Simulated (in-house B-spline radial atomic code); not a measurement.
# At⁷⁸⁺: excited configurations

How much energy does it take to promote electrons of At⁷⁸⁺ to other shells? Each configuration is solved by itself and compared with the reference.

Program: in-house B-spline radial atomic code version 1. Level of theory: Dirac-Hartree-Fock, average of configuration, Fermi nucleus, basis-set limit. These are calculated values, not measurements, unless marked.

## Step 1: The system

| Quantity | Value |
| --- | --- |
| element | astatine (Z = 85) |
| charge | +78 |
| electrons | 7 |
| configuration | [He] 2s2 2p3 |
| Hamiltonian | Dirac-Coulomb |
| nucleus | Fermi, rms radius 5.539 fm |

The outer shells:

[He] 2s2 2p3
```
[He] core
2s [↑↓]
2p [↑ ][↑ ][↑ ]
```

The boxes draw the filling by Hund's rule, which heavy ions in jj coupling don't follow; these runs average over all states of the configuration.

Settings of the run:

```ini
Z = 85
electrons = 7.0
configuration = [He] 2s2 2p3
hamiltonian = dirac
method = hf
spin_polarised = False
nucleus = fermi
rms_radius = 5.539118752509976
mass_number = 210
atomic_mass = 209.987147423
speed_of_light = 137.035999084
```

This reference run was done before. Its total energy is -12639.768480 hartree, and its levels are (the highest eight at most):

| orbital | occupation | energy (eV) | <r> (bohr) |
| --- | --- | --- | --- |
| 1s1/2 | 2 | -105508.6 | 0.01525 |
| 2s1/2 | 2 | -25660.7 | 0.06188 |
| 2p1/2 | 1 | -25255.6 | 0.05037 |
| 2p3/2 | 2 | -22481.9 | 0.05898 |

## Step 2: Run with [He] 2s1 2p3 4f1

Changes to the settings of step 1:

```diff
@@ -2,3 +2,3 @@
 electrons = 7.0
-configuration = [He] 2s2 2p3
+configuration = [He] 2s1 2p3 4f1
 hamiltonian = dirac
```

Main fields of the result record, rounded:

```text
{
  "status": "converged",
  "iterations": 6,
  "energy [hartree]": {"total": -11893.5655967, "kinetic": 14771.1814177, "nuclear": -27017.9707885, "coulomb": 438.265429862, "exact_exchange": -85.0416558163},
  "breit [hartree]": {"gaunt": 15.18803, "retardation": -0.9958635, "frequency_dependence": -0.2843404},
  "qed [hartree]": {"self_energy": 21.03898, "uehling": -4.834122, "wichmann_kroll": 0.2334225},
  "recoil [hartree]": 0.02561447,
  "total_with_corrections [hartree]": -11863.19387,
  "orbitals [hartree, bohr; first row names the columns]": [
    ["name", "occ", "eps", "<r>"],
    ["1s1/2", 2.0, -3892.0461, 0.015244],
    ["2s1/2", 1.0, -952.60919, 0.061639],
    ["2p1/2", 1.0, -937.65103, 0.050133],
    ["2p3/2", 2.0, -834.62095, 0.058712],
    ["4f5/2", 0.42857, -197.54316, 0.22291],
    ["4f7/2", 0.57143, -196.15083, 0.2255]
  ],
  "sum_r [bohr^k]": {"-1": 317.927, "1": 0.4840745, "2": 0.07273304},
  "energy_minus_base [hartree]": 746.202883,
  "energy_minus_base_with_corrections [hartree]": 743.650281
}
```

Wall time 0.24 s (1 thread, shared host).

energy_minus_base is the energy less that of the reference run.

## Step 3: [He] 2s1 2p3 4d1

Changes to the settings of step 2:

```diff
@@ -2,3 +2,3 @@
 electrons = 7.0
-configuration = [He] 2s1 2p3 4f1
+configuration = [He] 2s1 2p3 4d1
 hamiltonian = dirac
```

Result record:

```text
{
  "status": "converged",
  "iterations": 6,
  "energy [hartree]": {"total": -11896.4774527, "kinetic": 14778.1345478, "nuclear": -27027.6219179, "coulomb": 438.341731964, "exact_exchange": -85.3318145815},
  "breit [hartree]": {"gaunt": 15.23927, "retardation": -1.008329, "frequency_dependence": -0.2842867},
  "qed [hartree]": {"self_energy": 21.04234, "uehling": -4.833908, "wichmann_kroll": 0.2334127},
  "recoil [hartree]": 0.02552144,
  "total_with_corrections [hartree]": -11866.0634338,
  "orbitals [hartree, bohr; first row names the columns]": [
    ["name", "occ", "eps", "<r>"],
    ["1s1/2", 2.0, -3891.9323, 0.015244],
    ["2s1/2", 1.0, -952.74384, 0.061653],
    ["2p1/2", 1.0, -937.71679, 0.050147],
    ["2p3/2", 2.0, -834.74125, 0.058729],
    ["4d3/2", 0.4, -201.48973, 0.25468],
    ["4d5/2", 0.6, -198.43975, 0.25956]
  ],
  "sum_r [bohr^k]": {"-1": 318.0405, "1": 0.517357, "2": 0.09284816},
  "energy_minus_base [hartree]": 743.291027,
  "energy_minus_base_with_corrections [hartree]": 740.780717
}
```

Wall time 0.24 s (1 thread, shared host).

## Step 4: Configuration [He] 2s2 2p2 5d1

Changes to the settings of step 3:

```diff
@@ -2,3 +2,3 @@
 electrons = 7.0
-configuration = [He] 2s1 2p3 4d1
+configuration = [He] 2s2 2p2 5d1
 hamiltonian = dirac
```

Result record:

```text
{
  "status": "converged",
  "iterations": 7,
  "energy [hartree]": {"total": -11907.2016203, "kinetic": 14977.3765688, "nuclear": -27220.6580246, "coulomb": 431.135715485, "exact_exchange": -95.0558800387},
  "breit [hartree]": {"gaunt": 14.87115, "retardation": -0.8460856, "frequency_dependence": -0.1683863},
  "qed [hartree]": {"self_energy": 22.42377, "uehling": -5.166622, "wichmann_kroll": 0.2486451},
  "recoil [hartree]": 0.0274215,
  "total_with_corrections [hartree]": -11875.8117268,
  "orbitals [hartree, bohr; first row names the columns]": [
    ["name", "occ", "eps", "<r>"],
    ["1s1/2", 2.0, -3895.5386, 0.015236],
    ["2s1/2", 2.0, -953.66742, 0.061649],
    ["2p1/2", 0.66667, -941.18707, 0.050113],
    ["2p3/2", 1.3333, -838.2898, 0.05866],
    ["5d3/2", 0.4, -128.47453, 0.42174],
    ["5d5/2", 0.6, -126.90358, 0.42768]
  ],
  "sum_r [bohr^k]": {"-1": 320.3166, "1": 0.6906959, "2": 0.2231428},
  "energy_minus_base [hartree]": 732.56686,
  "energy_minus_base_with_corrections [hartree]": 731.032424
}
```

Wall time 0.28 s (1 thread, shared host).

## Step 5: [He] 2s2 2p2 6f1

Changes to the settings of step 4:

```diff
@@ -2,3 +2,3 @@
 electrons = 7.0
-configuration = [He] 2s2 2p2 5d1
+configuration = [He] 2s2 2p2 6f1
 hamiltonian = dirac
```

Result record:

```text
{
  "status": "converged",
  "iterations": 7,
  "energy [hartree]": {"total": -11867.1822693, "kinetic": 14934.5765634, "nuclear": -27132.0630332, "coulomb": 425.225791291, "exact_exchange": -94.9215907906},
  "breit [hartree]": {"gaunt": 14.84952, "retardation": -0.8408338, "frequency_dependence": -0.1687153},
  "qed [hartree]": {"self_energy": 22.42222, "uehling": -5.166812, "wichmann_kroll": 0.2486538},
  "recoil [hartree]": 0.02734558,
  "total_with_corrections [hartree]": -11835.8108929,
  "orbitals [hartree, bohr; first row names the columns]": [
    ["name", "occ", "eps", "<r>"],
    ["1s1/2", 2.0, -3896.5819, 0.015236],
    ["2s1/2", 2.0, -954.58095, 0.061642],
    ["2p1/2", 0.66667, -942.13671, 0.050106],
    ["2p3/2", 1.3333, -839.21154, 0.058652],
    ["6f5/2", 0.42857, -87.750761, 0.59786],
    ["6f7/2", 0.57143, -87.333857, 0.6013]
  ],
  "sum_r [bohr^k]": {"-1": 319.2743, "1": 0.8651849, "2": 0.4256681},
  "energy_minus_base [hartree]": 772.586211,
  "energy_minus_base_with_corrections [hartree]": 771.033258
}
```

It took 0.3 s on 1 thread, shared host.

## Step 6: [He] 2s2 2p2 6s1

Changes to the settings of step 5:

```diff
@@ -2,3 +2,3 @@
 electrons = 7.0
-configuration = [He] 2s2 2p2 6f1
+configuration = [He] 2s2 2p2 6s1
 hamiltonian = dirac
```

Result record:

```text
{
  "status": "converged",
  "iterations": 7,
  "energy [hartree]": {"total": -11873.1992986, "kinetic": 14952.3157757, "nuclear": -27155.5050229, "coulomb": 425.048815673, "exact_exchange": -95.0588669503},
  "breit [hartree]": {"gaunt": 14.88936, "retardation": -0.8467407, "frequency_dependence": -0.1680853},
  "qed [hartree]": {"self_energy": 22.47397, "uehling": -5.178129, "wichmann_kroll": 0.2491743},
  "recoil [hartree]": 0.02735949,
  "total_with_corrections [hartree]": -11841.7523872,
  "orbitals [hartree, bohr; first row names the columns]": [
    ["name", "occ", "eps", "<r>"],
    ["1s1/2", 2.0, -3896.5343, 0.015236],
    ["2s1/2", 2.0, -954.69849, 0.061643],
    ["2p1/2", 0.66667, -942.20991, 0.05011],
    ["2p3/2", 1.3333, -839.30562, 0.058655],
    ["6s1/2", 1.0, -93.529576, 0.63204]
  ],
  "sum_r [bohr^k]": {"-1": 319.5503, "1": 0.8974152, "2": 0.4647251},
  "energy_minus_base [hartree]": 766.569182,
  "energy_minus_base_with_corrections [hartree]": 765.091764
}
```

Run time: 0.19 s. Hardware: 1 thread, shared host.

## Step 7: The excitation energies

| net move | configuration | energy above the reference (eV) | with Breit, QED, recoil (eV) | largest <r> (bohr) |
| --- | --- | --- | --- | --- |
| 2p → 5d | [He] 2s2 2p2 5d1 | 19934.2 | 19892.4 | 0.428 |
| 2s → 4d | [He] 2s1 2p3 4d1 | 20226.0 | 20157.7 | 0.260 |
| 2s → 4f | [He] 2s1 2p3 4f1 | 20305.2 | 20235.8 | 0.226 |
| 2p → 6s | [He] 2s2 2p2 6s1 | 20859.4 | 20819.2 | 0.632 |
| 2p → 6f | [He] 2s2 2p2 6f1 | 21023.1 | 20980.9 | 0.601 |

Quantum defects of the promoted electron, δ = n − ζ/√(−2ε) with ζ = 79 and ε its orbital energy in hartree:

| promotion | δ |
| --- | --- |
| 2p → 5d | 0.053 |
| 2s → 4d | 0.047 |
| 2s → 4f | 0.017 |
| 2p → 6s | 0.224 |
| 2p → 6f | 0.029 |

**Reading.** The energies run from 19934.2 eV (2p → 5d) to 21023.1 eV (2p → 6f). Of those tabulated, the defect is largest for 6s (0.22) and least for 4f (0.02); at this charge much of the defect is relativistic. These are averages over configurations, without correlation, not spectroscopic levels.
